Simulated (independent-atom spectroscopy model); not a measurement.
# SrYb2O4: what X-rays and electrons would show

What would one expect for SrYb2O4? Wanted: its fluorescence spectrum, its electron mean free paths, its core-loss edges and its X-ray refractive index.

Method: independent atoms, textbook formulas over atomic cross sections; no chemical shifts or fine structure; level and line energies, yields and scattering factors come from tables; computed with independent-atom spectroscopy model, version 2.

## (1) The sample

```
formula          : SrYb2O4
density          : 8.121 g/cm³ (from a DFT-relaxed cell)
molar mass       : 497.72 g/mol
atoms per volume : 68.8 per nm³
```

| element | atoms (%) | mass (%) |
| --- | --- | --- |
| Sr | 14.3 | 17.6 |
| Yb | 28.6 | 69.5 |
| O | 57.1 | 12.9 |

## (2) X-ray fluorescence of a thick sample

Model: primary fluorescence of a thick sample under monochromatic X-rays (Sherman equation, cascade cross sections of xraylib); no secondary enhancement or detector response; lines over 1 keV and 0.3 percent, close pairs merged; depth is the 1/e depth of the way in and out.

The inputs of this calculation:

```json
{
  "elements": ["Sr", "Yb", "O"],
  "counts": [1, 2, 4],
  "density": 8.121,
  "photon_energy": 17.479,
  "incidence_angle": 90,
  "take_off_angle": 30
}
```

Units: density in g/cm³, photon_energy in keV, incidence_angle in degrees, take_off_angle in degrees.

Values from the result record (blanks as "-"):

```text
{
  "status": "converged",
  "line_element": ["Yb", "Yb", "Yb", "Yb", "Yb", "Yb", "Yb", "Yb", "Yb", "Yb", "Yb", "Sr", "Sr", "Sr"],
  "line_name": ["Ma1+2", "Ll", "La1+2", "Ln", "Lb4", "Lb1", "Lb6", "Lb3", "Lb2+15", "Lg1", "Lg2+3", "Ka1+2", "Kb1+3", "Kb2"],
  "line_energy [keV]": [1.5215, 6.5455, 7.4109, 7.5801, 8.3134, 8.4019, 8.4564, 8.5366, 8.7574, 9.7801, 10.121, 14.142, 15.832, 16.085],
  "line_intensity [% of strongest]": [0.89346, 1.3448, 39.484, 0.67178, 5.5589, 30.693, 0.53599, 7.7539, 9.351, 3.8418, 1.9044, 100.0, 19.454, 2.5679],
  "line_depth [um]": [0.44995, 2.5661, 3.3403, 3.4983, 4.204, 4.2912, 4.3451, 4.4244, 4.6437, 3.0147, 2.5115, 4.5026, 5.5373, 5.6942]
}
```

Spectrum (XRF), without widths or background.

```
 Yb Mα1+2 1.522     0.893 
    Yb Lℓ 6.545      1.34 
 Yb Lα1+2 7.411      39.5 #############
    Yb Lη 7.580     0.672 
   Yb Lβ4 8.313      5.56 ##
   Yb Lβ1 8.402      30.7 ##########
   Yb Lβ6 8.456     0.536 
   Yb Lβ3 8.537      7.75 ##
Yb Lβ2+15 8.757      9.35 ###
   Yb Lγ1 9.780      3.84 #
 Yb Lγ2+3 10.12      1.90 #
 Sr Kα1+2 14.14       100 ################################
 Sr Kβ1+3 15.83      19.5 ######
   Sr Kβ2 16.08      2.57 #
```
(% of the strongest)

## (3) Inelastic and elastic paths

Model: electron mean free paths: inelastic by TPP-2M with the stated gap parameter, elastic and transport from Dirac partial-wave cross sections of free atoms, attenuation length as the inelastic path times 1 - 0.738 albedo.

The inputs of this calculation:

```json
{
  "elements": ["Sr", "Yb", "O"],
  "counts": [1, 2, 4],
  "density": 8.121,
  "electron_energy": [100.0, 200.0, 301.0, 500.0, 1400.0, 2720.0, 3000.0, 5000.0],
  "valence_electrons": 42,
  "tpp_gap_parameter": 0.0
}
```

Units: density in g/cm³, electron_energy in eV, tpp_gap_parameter in eV.

Values from the result record (blanks as "-"):

```text
{
  "status": "converged",
  "inelastic [nm]": [0.47055, 0.60369, 0.7556, 1.0458, 2.2168, 3.7401, 4.0473, 6.1434],
  "elastic [nm]": [0.24146, 0.37632, 0.4798, 0.63916, 1.154, 1.7291, 1.8361, 2.5293],
  "transport [nm]": [0.94397, 1.6219, 2.0286, 2.7589, 7.3256, 16.575, 18.792, 37.802],
  "albedo": [0.33266, 0.27125, 0.27139, 0.27488, 0.23231, 0.1841, 0.1772, 0.1398],
  "attenuation_length [nm]": [0.35503, 0.48284, 0.60427, 0.83368, 1.8368, 3.232, 3.518, 5.5096],
  "plasmon_energy [eV]": 23.842
}
```

| energy (eV) | inelastic (nm) | elastic (nm) | transport (nm) | 3 × attenuation length (nm) |
| --- | --- | --- | --- | --- |
| 100.0 | 0.471 | 0.241 | 0.944 | 1.07 |
| 200.0 | 0.604 | 0.376 | 1.62 | 1.45 |
| 301.0 | 0.756 | 0.480 | 2.03 | 1.81 |
| 500.0 | 1.05 | 0.639 | 2.76 | 2.50 |
| 1400 | 2.22 | 1.15 | 7.33 | 5.51 |
| 2720 | 3.74 | 1.73 | 16.6 | 9.70 |
| 3000 | 4.05 | 1.84 | 18.8 | 10.6 |
| 5000 | 6.14 | 2.53 | 37.8 | 16.5 |

## (4) Core-loss edges

Model: core-loss signal of a thin specimen = atoms x partial cross section (first Born, Dirac-Hartree-Slater continuum), each subshell from its own tabulated edge; single scattering, no white lines; K, p, d and f edges from 35 to 3200 eV, the lower partner alone where a pair is split widely.

The inputs of this calculation:

```json
{
  "elements": ["Sr", "Yb", "O"],
  "counts": [1, 2, 4],
  "density": 8.121,
  "beam_energy": 80,
  "collection_angle": 10,
  "window": 200
}
```

Units: density in g/cm³, beam_energy in keV, collection_angle in mrad, window in eV.

Values from the result record (blanks as "-"):

```text
{
  "status": "converged",
  "edge_element": ["Sr", "Yb", "Sr", "Yb", "O", "Yb", "Sr", "Yb"],
  "edge_name": ["M45", "N45", "M23", "N23", "K", "M45", "L23", "M3"],
  "edge_energy [eV]": [134.2, 182.4, 270.0, 339.7, 532.0, 1528.0, 1940.0, 1950.0],
  "edge_cross_section [b]": [118290.0, 14784.0, 9564.3, 3267.3, 2115.9, 719.23, 149.13, 58.132],
  "edge_signal [% of strongest]": [100.0, 24.996, 8.0855, 5.5242, 7.155, 1.216, 0.12608, 0.098287]
}
```

Spectrum (EELS), without widths or background.

```
Sr M45 134.2       100 ################################
Yb N45 182.4      25.0 ##########################
Sr M23 270.0      8.09 #####################
Yb N23 339.7      5.52 ####################
   O K 532.0      7.15 #####################
 Yb M45 1528      1.22 #############
 Sr L23 1940     0.126 ####
  Yb M3 1950    0.0983 ###
```
(bars on a logarithmic scale, % of the strongest)

## (5) δ and β against photon energy

Model: refractive index n = 1 - delta + i beta from Henke atomic scattering factors, independent atoms (rough under about 100 eV); 1/e length of the intensity, critical angle sqrt(2 delta) where beta is under 0.3 delta.

The inputs of this calculation:

```json
{
  "elements": ["Sr", "Yb", "O"],
  "counts": [1, 2, 4],
  "density": 8.121,
  "photon_energy": [57.8, 210.0, 251.0, 1486.7, 2293.2, 5414.7, 12398.4, 22162.9, 23600.0]
}
```

Units: density in g/cm³, photon_energy in eV.

Values from the result record (blanks as "-"):

```text
{
  "status": "converged",
  "delta": [0.094114, 0.0097063, 0.008019, 0.00035013, 0.00022832, 4.6683e-05, 9.0121e-06, 2.8915e-06, 2.5506e-06],
  "beta": [0.078078, 0.0090854, 0.0068651, 7.8077e-05, 9.5228e-05, 4.9377e-06, 9.2942e-07, 1.3819e-07, 1.095e-07],
  "attenuation_length [um]": [0.021862, 0.051712, 0.057258, 0.84998, 0.4518, 3.6903, 8.5621, 32.216, 38.179],
  "critical_angle [deg]": ["-", "-", "-", 1.5162, "-", 0.55363, 0.24325, 0.13778, 0.12941],
  "electron_density [1/A^3]": 2.0635
}
```

As a table, with the wavelength and the ratio β/δ:

| energy (eV) | λ (nm) | δ | β | β/δ | 1/e length (μm) |
| --- | --- | --- | --- | --- | --- |
| 57.800 | 21.45 | 0.0941 | 0.0781 | 0.83 | 0.0219 |
| 210.00 | 5.904 | 0.00971 | 0.00909 | 0.94 | 0.0517 |
| 251.00 | 4.940 | 0.00802 | 0.00687 | 0.86 | 0.0573 |
| 1486.7 | 0.8340 | 3.50e-04 | 7.81e-05 | 0.22 | 0.850 |
| 2293.2 | 0.5407 | 2.28e-04 | 9.52e-05 | 0.42 | 0.452 |
| 5414.7 | 0.2290 | 4.67e-05 | 4.94e-06 | 0.11 | 3.69 |
| 12398 | 0.1000 | 9.01e-06 | 9.29e-07 | 0.10 | 8.56 |
| 22163 | 0.05594 | 2.89e-06 | 1.38e-07 | 0.048 | 32.2 |
| 23600 | 0.05254 | 2.55e-06 | 1.10e-07 | 0.043 | 38.2 |

## (6) What came out

```
                    quantity                value
 strongest fluorescence line  Sr Kα1+2, 14.14 keV
          depth of that line              4.50 μm
   inelastic path at 1400 eV              2.22 nm
    attenuation length there              1.84 nm
free-electron plasmon energy              23.8 eV
         strongest loss edge     Sr M45, 134.2 eV
            δ, β at 23600 eV   2.55e-06, 1.10e-07
      1/e length at 23600 eV              38.2 μm
        critical angle there               0.129°
```

**Reading.** The strongest feature of the fluorescence is Sr Kα1+2 at 14.14 keV. With 14 % of the atoms, Sr carries 54 % of the listed signal. O shows nothing within the model's range and threshold. At 1400 eV, 95 % of a signal at normal exit comes from the top 5.5 nm (three attenuation lengths). Above that the inelastic path grows about as energy to the power 0.80. With the gap parameter at zero the paths are too short if the compound is an insulator. In the loss spectrum the strongest is Sr M45 at 134.2 eV; Sr gives 74 % of the summed signal with 14 % of the atoms. An edge falls between 1487 and 2293 eV, where β grows with energy instead of falling. Bonding is absent from the model, so shifts and fine structure near edges are missing.
